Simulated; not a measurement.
# Lu³⁺ in [Xe] 4f14: an all-electron calculation

Aim: the levels, the sizes of the orbitals and the parts of the energy of the lutetium ion Lu3+.

The numbers are computed with a radial shooting solver on a logarithmic mesh, Libxc functionals (Dirac Kohn-Sham, BP86, spin-unpolarised, spherical densities, finite nucleus), except any that are marked as measured or tabulated.

## (1) The system

- element: lutetium (Z = 71)
- charge: +3
- electrons: 68
- configuration: [Xe] 4f14
- nuclear rms radius: 5.37 fm

The outer shells:

Lu³⁺
```
[Xe] core
4f [↑↓][↑↓][↑↓][↑↓][↑↓][↑↓][↑↓]
```

In the logs a row gives level, spin channel, occupation and eigenvalue; Etot, Ekin, Encl (electron-nucleus), Eh (Hartree) and Exc are energies, all in hartree; err is the last residual, it the number of iterations.

## (2) The calculation

Settings of this run:

```text
Z 71
configuration [Xe] 4f14
relativity Dirac
functional b88,p86
spin unpolarised
j_filling energy
nucleus finite rms 5.37 fm
c 137.035999084
```

What it wrote:

```text
1s1/2   1   2.0000       -2321.77442698
2s1/2   1   2.0000        -395.79931755
2p1/2   1   2.0000        -377.89752951
2p3/2   1   4.0000        -336.81500728
3s1/2   1   2.0000         -90.44909557
3p1/2   1   2.0000         -82.51163772
3p3/2   1   4.0000         -73.74958167
3d3/2   1   4.0000         -60.24700172
3d5/2   1   6.0000         -58.33414989
4s1/2   1   2.0000         -18.78633442
4p1/2   1   2.0000         -15.55176012
4p3/2   1   4.0000         -13.55868170
4d3/2   1   4.0000          -8.23520855
4d5/2   1   6.0000          -7.87150709
4f5/2   1   6.0000          -1.36332472
4f7/2   1   8.0000          -1.30712768
5s1/2   1   2.0000          -3.22078900
5p1/2   1   2.0000          -2.31957459
5p3/2   1   4.0000          -2.05924997
Etot -14579.580075397658
Ekin 16246.548742232022
Encl -36184.06595670438
Eh 5661.286009310302
Exc -303.34887023560407
err 8.509587518001108e-09
it 14
```

## (3) Radial structure

Radial moments (bohr):

| level | occupation | energy (eV) | <r> | outermost maximum (interpolated) | 90 % within | nodes |
| --- | --- | --- | --- | --- | --- | --- |
| 1s1/2 | 2 | -63179 | 0.01932 | 0.0121 | 0.0351 | 0 |
| 2s1/2 | 2 | -10770.2 | 0.08124 | 0.0695 | 0.127 | 1 |
| 2p1/2 | 2 | -10283.1 | 0.06740 | 0.0519 | 0.112 | 0 |
| 2p3/2 | 4 | -9165.2 | 0.07501 | 0.0584 | 0.122 | 0 |
| 3s1/2 | 2 | -2461.2 | 0.2122 | 0.196 | 0.312 | 2 |
| 3p1/2 | 2 | -2245.3 | 0.2020 | 0.184 | 0.304 | 1 |
| 3p3/2 | 4 | -2006.8 | 0.2162 | 0.197 | 0.324 | 1 |
| 3d3/2 | 4 | -1639.4 | 0.1898 | 0.155 | 0.296 | 0 |
| 3d5/2 | 6 | -1587.4 | 0.1942 | 0.159 | 0.301 | 0 |
| 4s1/2 | 2 | -511.20 | 0.4779 | 0.447 | 0.687 | 3 |
| 4p1/2 | 2 | -423.18 | 0.4850 | 0.447 | 0.706 | 2 |
| 4p3/2 | 4 | -368.95 | 0.5177 | 0.476 | 0.754 | 2 |
| 4d3/2 | 4 | -224.09 | 0.5411 | 0.476 | 0.814 | 1 |
| 4d5/2 | 6 | -214.19 | 0.5526 | 0.485 | 0.831 | 1 |
| 5s1/2 | 2 | -87.642 | 1.167 | 1.04 | 1.68 | 4 |
| 5p1/2 | 2 | -63.119 | 1.299 | 1.13 | 1.90 | 3 |
| 5p3/2 | 4 | -56.035 | 1.401 | 1.22 | 2.05 | 3 |
| 4f5/2 | 6 | -37.098 | 0.7089 | 0.466 | 1.22 | 0 |
| 4f7/2 | 8 | -35.569 | 0.7231 | 0.471 | 1.25 | 0 |

The radial density on a logarithmic grid:

| r (bohr) | 4πr²ρ (e/bohr) |
| --- | --- |
| 0.000709 | 3.765 |
| 0.00107 | 7.298 |
| 0.00163 | 13.75 |
| 0.00247 | 24.88 |
| 0.00377 | 42.69 |
| 0.00572 | 66.03 |
| 0.00867 | 89.07 |
| 0.0131 | 99.58 |
| 0.0199 | 92.27 |
| 0.0302 | 90.44 |
| 0.0458 | 117.4 |
| 0.0699 | 123.6 |
| 0.106 | 98.61 |
| 0.161 | 116.4 |
| 0.244 | 76.94 |
| 0.369 | 61.76 |
| 0.560 | 56.83 |
| 0.849 | 22.95 |
| 1.30 | 10.93 |
| 1.97 | 2.586 |
| 2.98 | 0.1443 |

Radial Coulomb (F) and exchange (G) integrals, eV:

| integral | shells | value |
| --- | --- | --- |
| F0 | 4f7/2, 4f7/2 | 35.240 |
| F2 | 4f7/2, 4f7/2 | 16.494 |
| F4 | 4f7/2, 4f7/2 | 10.300 |
| F6 | 4f7/2, 4f7/2 | 7.396 |
| F0 | 4f7/2, 4f5/2 | 35.565 |
| F2 | 4f7/2, 4f5/2 | 16.664 |
| F4 | 4f7/2, 4f5/2 | 10.409 |
| F6 | 4f7/2, 4f5/2 | 7.476 |
| G0 | 4f7/2, 4f5/2 | 35.434 |
| G2 | 4f7/2, 4f5/2 | 16.611 |

X-ray form factor f at sin θ/λ (1/Å): 0.05: 67.42, 0.15: 63.23, 0.25: 56.73, 0.4: 46.83, 0.6: 36.67, 1: 24.00, 1.5: 16.78.

## (4) Results

```
                        quantity                   value
                    total energy     -14579.5801 hartree
exchange-correlation share of it                  2.08 %
                            −T/E                  1.1143
          highest occupied level       4f7/2, -35.569 eV
    most extended occupied level  5p3/2, <r> = 1.40 bohr
 radius at density 0.001 e/bohr³               3.05 bohr
    maxima of the radial density                       4
         ionisation energy, NIST    45.25 (semi-emp.) eV
```

**Reading.** 5 principal shells are occupied and 4 maxima appear in the radial density; where shells overlap, one shows as a shoulder or not at all. −T/E is 1.114: with relativity the kinetic term as defined here no longer equals −E. The top level binds by 35.569 eV, 79 % of the NIST ionisation energy of 45.25 eV; the potential of a semilocal functional falls off too fast, so its top eigenvalue is too shallow. 

The run behind this needed 0.2 s on one thread (processor not recorded).
